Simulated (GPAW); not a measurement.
Input of a GPAW 26.7.0 run:

run.py

```python
from ase import Atoms
from ase.eos import EquationOfState
from ase.io import Trajectory
from ase.units import GPa
from gpaw import GPAW, PW, setup_paths

setup_paths.insert(0, '.')

atoms = Atoms(['Pt', 'Cu', 'Cu', 'Cu'],
              cell=[[3.71, 0.0, 0.0],
                    [0.0, 3.71, 0.0],
                    [0.0, 0.0, 3.71]],
              scaled_positions=[[0.0, 0.0, 0.0],
                                [0.5, 0.5, 0.0],
                                [0.5, 0.0, 0.5],
                                [0.0, 0.5, 0.5]],
              pbc=True)

traj = Trajectory('eos.traj', 'w')
volumes, energies = [], []
for x in [0.94, 0.96, 0.98, 1.0, 1.02, 1.04, 1.06]:
    a = atoms.copy()
    a.set_cell(atoms.cell * x**(1 / 3), scale_atoms=True)
    calc = GPAW(mode=PW(600),
                xc='PBEsol',
                kpts={'size': (7, 7, 7), 'gamma': True},
                occupations={'name': 'fermi-dirac', 'width': 0.05},
                nbands=45,
                convergence={'density': 1e-05, 'energy': 1e-05},
                maxiter=150,
                txt=f'eos-{x:.2f}.txt')
    a.calc = calc
    energies.append(a.get_potential_energy(force_consistent=True))
    volumes.append(a.get_volume())
    p = -a.get_stress()[:3].mean() / GPa
    calc.write(f'eos-{x:.2f}.gpw')
    traj.write(a)
    print(f'{x:.2f} {volumes[-1]:10.4f} A^3 {energies[-1]:14.6f} eV {p:9.3f} GPa', flush=True)

v0, e0, B = EquationOfState(volumes, energies, eos='birchmurnaghan').fit()
print(f'V0 = {v0:.4f} A^3, E0 = {e0:.6f} eV, B0 = {B / GPa:.2f} GPa')
```

Potentials or basis: PAW data sets generated in the run's folder for this functional, pw.

Run with:

```bash
$ gpaw-setup -f PBEsol Cu Pt
$ OMP_NUM_THREADS=1 python run.py
```

Problem. What does it give for the equilibrium volume?

Solution. 12.45 Å³/atom.

Problem. Predict the pressure derivative of the bulk modulus.

Solution. 5.2.

Problem. What does it give for the bulk modulus?

Solution. 193 GPa.

Energy against volume, from the lowest point:
```csv
volume (Å³/atom),energy (meV/atom)
12.000,10.58
12.256,1.81
12.511,0.00
12.766,4.34
13.022,14.10
13.277,28.59
13.532,47.26
```

Spin-orbit coupling is left out, which matters for the levels of Pt.

Cost: the PBEsol equation of state behind this (4 atoms in its input) took 7.1 min of wall time on one thread of Intel Xeon at 2.7 GHz. The host was shared with other jobs, which can slow a run.
